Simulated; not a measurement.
# C2H8ClGaS: single points with varied inputs, part 2 of 2

Gaussian basis; the settings change from run to run. The steps go on from the part before.

### 8 RPBE/def2-TZVPD

Set apart from the defaults: charge -1, multiplicity 2.

Contents of in.yaml:

```yaml
crystal:
  periodic: [false, false, false]
  atoms:
    - {symbol: C, position_ang: [-1.737979, -0.512487, -0.656153]}
    - {symbol: Ga, position_ang: [0.068774, 0.268165, -0.638030]}
    - {symbol: C, position_ang: [1.797866, -0.620309, -0.330039]}
    - {symbol: S, position_ang: [-0.108989, 1.531972, 1.728779]}
    - {symbol: Cl, position_ang: [0.233701, 2.109728, -1.823690]}
    - {symbol: H, position_ang: [-1.871098, -1.250113, 0.138769]}
    - {symbol: H, position_ang: [-2.496878, 0.265227, -0.553835]}
    - {symbol: H, position_ang: [-1.908278, -1.015420, -1.611374]}
    - {symbol: H, position_ang: [2.110601, -1.135291, -1.241831]}
    - {symbol: H, position_ang: [1.737763, -1.362403, 0.469581]}
    - {symbol: H, position_ang: [2.570316, 0.110217, -0.083294]}
    - {symbol: H, position_ang: [-1.163065, 0.848192, 2.204883]}
    - {symbol: H, position_ang: [0.767256, 0.762533, 2.396243]}
basis:
  gaussian: {orbitals: def2-TZVPD}
total_charge: -1
magnetization: {spin_polarized: true, initial_magnetization: 1}
hamiltonian: {xc: {name: RPBE}}
output: {forces: true}
```

Run with:

```bash
$ dft run in.yaml --threads 4 --pin off --events-out ev --progress --plain --max-ram 11315MiB
```

The log of the run:

```text
Functional definition: RPBE
  name "RPBE"
  cite "Hammer, Hansen & Nørskov, Phys. Rev. B 59, 7413 (1999) doi:10.1103/PhysRevB.59.7413"
  cite "Perdew, Burke & Ernzerhof, Phys. Rev. Lett. 77, 3865 (1996) doi:10.1103/PhysRevLett.77.3865"
  parameter kappa = 0.804
  parameter beta = 0.06672455060314922
  exchange = rpbe_x(kappa = kappa, mu = beta*pi^2/3)
  correlation = pbe_c(beta = beta)
1705 factors; their error is unknown
mean field evaluation 1: about -77924.8106 eV, gradient 5.9e1 eV
mean field evaluation 2: about -77866.6533 eV, gradient 1.1e2 eV
mean field evaluation 4: about -77938.7891 eV, gradient 1.6e1 eV
mean field evaluation 8: about -77940.0575 eV, gradient 2.6e-1 eV
mean field evaluation 16: about -77940.0026 eV, gradient 1.2e-3 eV
mean field evaluation 32: about -77939.0480 eV, gradient 2.7e0 eV
mean field -77940.00260784 eV, -2864.2422662068 hartree, gradient 1.2e-5 eV, S^2 0.750216; 10 other end points of the search recorded, 0 dependent functions left out
the calculation of the forces begins
reference -77940.00266796 eV, -2864.2422684163 hartree; 43, 42 occupied and 249, 250 virtual orbitals, 1705 factors
Total energy: -77940.00266796 eV, -2864.2422684163 hartree
Atom 0 at    -1.737979    -0.512487    -0.656153 Å, force    -0.173310    -0.124510    -0.191133 eV/Å
Atom 1 at     0.068774     0.268165    -0.638030 Å, force    -0.077087    -0.119628     0.796740 eV/Å
Atom 2 at     1.797866    -0.620309    -0.330039 Å, force     0.198218    -0.135146    -0.157095 eV/Å
Atom 3 at    -0.108989     1.531972     1.728779 Å, force     0.094576     0.796820    -0.650044 eV/Å
Atom 4 at     0.233701     2.109728    -1.823690 Å, force     0.075134     0.660042    -0.598536 eV/Å
Atom 5 at    -1.871098    -1.250113     0.138769 Å, force     0.004329    -0.165663     0.259930 eV/Å
Atom 6 at    -2.496878     0.265227    -0.553835 Å, force    -0.209157     0.228392     0.068616 eV/Å
Atom 7 at    -1.908278    -1.015420    -1.611374 Å, force    -0.090548    -0.202223    -0.362119 eV/Å
Atom 8 at     2.110601    -1.135291    -1.241831 Å, force     0.143536    -0.208469    -0.340904 eV/Å
Atom 9 at     1.737763    -1.362403     0.469581 Å, force    -0.061921    -0.164609     0.253545 eV/Å
Atom 10 at     2.570316     0.110217    -0.083294 Å, force     0.206317     0.215646     0.107429 eV/Å
Atom 11 at    -1.163065     0.848192     2.204883 Å, force    -0.644693    -0.361158     0.346534 eV/Å
Atom 12 at     0.767256     0.762533     2.396243 Å, force     0.534606    -0.419496     0.467037 eV/Å
Dipole moment:     0.116820    -0.346983    -1.362448 e Å
```

Wall time 22 s (4 threads of Arm Neoverse V2, shared host); peak memory 0.82 GiB.

Largest force 1.033 eV/Å, ⟨S²⟩ 0.750.

### 9 B2GP-PLYP/def2-TZVP

Edit in.yaml of step 8 so:

```diff
@@ -17,6 +17,3 @@
 basis:
-  gaussian: {orbitals: def2-TZVPD}
-total_charge: -1
-magnetization: {spin_polarized: true, initial_magnetization: 1}
-hamiltonian: {xc: {name: RPBE}}
-output: {forces: true}
+  gaussian: {orbitals: def2-TZVP}
+hamiltonian: {xc: {name: B2GP-PLYP}}
```

Launched as before.

The log of the run:

```text
Functional definition: B2GP-PLYP
  name "B2GP-PLYP"
  cite "Karton, Tarnopolsky, Lamère, Schatz & Martin, J. Phys. Chem. A 112, 12868 (2008) doi:10.1021/jp801805p"
  cite "Becke, Phys. Rev. A 38, 3098 (1988) doi:10.1103/PhysRevA.38.3098"
  cite "Lee, Yang & Parr, Phys. Rev. B 37, 785 (1988) doi:10.1103/PhysRevB.37.785"
  parameter a = 0.65
  parameter c = 0.36
  exchange = (1 - a)*b88_x + a*exact_x
  correlation = (1 - c)*lyp_c + c*(mp2_os + mp2_ss)
1544 factors; integrals over basis functions are off by at most 1.2e-3 eV
mean field evaluation 1: about -77901.4490 eV, gradient 5.2e1 eV
mean field evaluation 2: about -77901.5526 eV, gradient 5.2e1 eV
mean field evaluation 4: about -77907.6019 eV, gradient 4.8e0 eV
mean field evaluation 8: about -77907.6353 eV, gradient 3.4e-1 eV
mean field evaluation 16: about -77907.6356 eV, gradient 8.0e-5 eV
mean field -77907.63561214 eV, -2863.0528010540 hartree, gradient 4.1e-6 eV, S^2 0.000000; 0 other end points of the search recorded, 0 dependent functions left out
21 core orbitals not correlated: weight in the atoms' cores, before any rotation towards them, 1.000 or more for the frozen orbitals, at most 0.000 for the correlated occupied ones
reference -77907.63576069 eV, -2863.0528065130 hartree; 21, 21 occupied and 190, 190 virtual orbitals, 1544 factors
second order -29.90414263 eV of doubles, -0.00000000 eV of singles
Total energy: -77918.40125203 eV, -2863.4484310229 hartree
```

Wall time 7.5 s (4 threads of Arm Neoverse V2, shared host).

### 10 wB97M-V/6-31G

Options: charge +1, multiplicity 2, atoms shaken by 0.15 Å, high accuracy.

Contents of in.yaml:

```yaml
crystal:
  periodic: [false, false, false]
  atoms:
    - {symbol: C, position_ang: [-1.566005, -0.447644, -0.729599]}
    - {symbol: Ga, position_ang: [0.189137, 0.377920, -0.484634]}
    - {symbol: C, position_ang: [1.787281, -0.530293, -0.322617]}
    - {symbol: S, position_ang: [0.156339, 1.644629, 1.579558]}
    - {symbol: Cl, position_ang: [0.107997, 2.343061, -1.929511]}
    - {symbol: H, position_ang: [-1.888828, -1.303340, 0.192504]}
    - {symbol: H, position_ang: [-2.571736, 0.178205, -0.592044]}
    - {symbol: H, position_ang: [-1.718391, -1.122074, -1.415479]}
    - {symbol: H, position_ang: [2.285749, -1.021941, -1.045756]}
    - {symbol: H, position_ang: [1.701181, -1.435372, 0.725735]}
    - {symbol: H, position_ang: [2.557656, 0.312567, -0.061989]}
    - {symbol: H, position_ang: [-1.212868, 0.699234, 2.330274]}
    - {symbol: H, position_ang: [0.469447, 0.681019, 2.544525]}
basis:
  gaussian: {orbitals: 6-31G}
total_charge: 1
magnetization: {spin_polarized: true, initial_magnetization: 1}
hamiltonian: {xc: {name: wB97M-V}}
accuracy: high
output: {forces: true}
```

Launched as before.

The log of the run:

```text
Functional definition: wB97M-V
  name "wB97M-V"
  cite "Mardirossian & Head-Gordon, J. Chem. Phys. 144, 214110 (2016) doi:10.1063/1.4952647"
  cite "Becke, J. Chem. Phys. 107, 8554 (1997) doi:10.1063/1.475007"
  cite "Vydrov & Van Voorhis, J. Chem. Phys. 133, 244103 (2010) doi:10.1063/1.3521275"
  # Of w^i u^j: cxij and so on, Table III.
  parameter omega = 0.3/bohr
  parameter cx = 0.15
  parameter cx01 = 1.007
  parameter cx10 = 0.259
  parameter css00 = 0.443
  parameter css04 = -1.437
  parameter css10 = -4.535
  parameter css20 = -3.390
  parameter css43 = 4.278
  parameter cos00 = 1.000
  parameter cos10 = 1.358
  parameter cos20 = 2.924
  parameter cos21 = -8.812
  parameter cos60 = -1.390
  parameter cos61 = 9.142
  parameter b = 6.0
  parameter c = 0.01
  gx(w, u) = 1 - cx + cx01*u + cx10*w
  gss(w, u) = css00 + css04*u^4 + css10*w + css20*w^2 + css43*w^4*u^3
  gos(w, u) = cos00 + cos10*w + (cos20 + cos21*u)*w^2 + (cos60 + cos61*u)*w^6
  exchange = spin_sum(e_x_unif_sr(omega)*gx(b97_w, b97_u_x)) + cx*exact_x_sr(omega) + exact_x_lr(omega)
  correlation = spin_sum(e_c_pw_mod_same_spin*gss(b97_w, b97_u_same))
      + integral(e_c_pw_mod_opposite_spin*gos(b97_w_opposite, b97_u_opposite)) + vv10(b, c)
2111 factors; integrals over basis functions are off by at most 6.5e-9 eV
475 factors; integrals over basis functions are off by at most 2.1e-9 eV
mean field evaluation 1: about -77898.9418 eV, gradient 4.1e1 eV
mean field evaluation 2: about -77850.4018 eV, gradient 7.0e1 eV
mean field evaluation 4: about -77908.5660 eV, gradient 7.9e0 eV
mean field evaluation 8: about -77910.7405 eV, gradient 1.6e0 eV
mean field evaluation 16: about -77910.9106 eV, gradient 8.2e-2 eV
mean field evaluation 32: about -77911.1286 eV, gradient 2.4e-7 eV
mean field -77911.12858200 eV, -2863.1811653289 hartree, gradient 2.3e-8 eV, S^2 0.753166; 6 other end points of the search recorded, 0 dependent functions left out
the calculation of the forces begins
reference -77911.12858834 eV, -2863.1811655618 hartree; 42, 41 occupied and 47, 48 virtual orbitals, 2111 factors
Total energy: -77911.12858834 eV, -2863.1811655618 hartree
Atom 0 at    -1.566005    -0.447644    -0.729599 Å, force    -3.704756     2.146029     7.363157 eV/Å
Atom 1 at     0.189137     0.377920    -0.484634 Å, force    -1.844577    -1.053238    -0.650110 eV/Å
Atom 2 at     1.787281    -0.530293    -0.322617 Å, force     1.546941     0.459814     6.114108 eV/Å
Atom 3 at     0.156339     1.644629     1.579558 Å, force    -3.199432    -1.998050     2.917151 eV/Å
Atom 4 at     0.107997     2.343061    -1.929511 Å, force    -0.072444    -0.176765     0.059314 eV/Å
Atom 5 at    -1.888828    -1.303340     0.192504 Å, force     1.822484     2.511763    -1.555021 eV/Å
Atom 6 at    -2.571736     0.178205    -0.592044 Å, force     2.407285    -0.709302    -0.784215 eV/Å
Atom 7 at    -1.718391    -1.122074    -1.415479 Å, force    -0.300098    -3.212105    -5.211641 eV/Å
Atom 8 at     2.285749    -1.021941    -1.045756 Å, force     1.123713    -2.121108    -3.033739 eV/Å
Atom 9 at     1.701181    -1.435372     0.725735 Å, force     0.244659     3.133714    -3.270423 eV/Å
Atom 10 at     2.557656     0.312567    -0.061989 Å, force    -1.010098    -1.607341     0.263356 eV/Å
Atom 11 at    -1.212868     0.699234     2.330274 Å, force     1.559736     2.251672    -1.831262 eV/Å
Atom 12 at     0.469447     0.681019     2.544525 Å, force     1.426588     0.374918    -0.380675 eV/Å
Dipole moment:    -0.099562    -0.353188     0.690633 e Å
```

Wall time 2.3 min (4 threads of Arm Neoverse V2, shared host); peak memory 1.7 GiB.

Largest force 8.517 eV/Å, ⟨S²⟩ 0.753.

### 11 All runs side by side

```
              level  charge  multiplicity               geometry  functions  energy (eV)     time
   B2PLYP/def2-TZVP       0             1  relaxed, point charge        232   -77925.084    7.5 s
     PBEsol/pcseg-2      -1             2                 shaken        283   -77839.368     15 s
    wB97/def2-TZVPD       1             2  relaxed, point charge        292   -77934.079  1.9 min
   B2GP-PLYP/STO-3G       0             3                 shaken         54   -77008.620     15 s
 B3LYP5/aug-cc-pVDZ       0             1                relaxed        208   -77935.941    9.5 s
       BLYP/pcseg-2       0             3                 shaken        283   -77942.026     23 s
    RPBE/def2-TZVPD      -1             2                relaxed        292   -77940.003     22 s
B2GP-PLYP/def2-TZVP       0             1                relaxed        232   -77918.401    7.5 s
      wB97M-V/6-31G       1             2                 shaken         89   -77911.129  2.3 min
```

### 12 Outcome

This closing draws on all 2 parts.

| quantity | value |
| --- | --- |
| runs | 9 |
| quickest | B2PLYP/def2-TZVP, 7.5 s |
| slowest | wB97M-V/6-31G, 2.3 min |
| spread of total energies, same state and geometry | 17.5 eV |

**Reading.** wB97M-V/6-31G took 18 times as long as B2PLYP/def2-TZVP. The jobs differ in tasks and options as well as level. Total energies at one charge and spin differ by 18 eV between levels, so only differences within one level mean anything. At the PBE0-D4/def2-TZVP geometry and in the same state, the sound runs without point charges leave forces up to 0.55 eV/Å (B3LYP5/aug-cc-pVDZ).
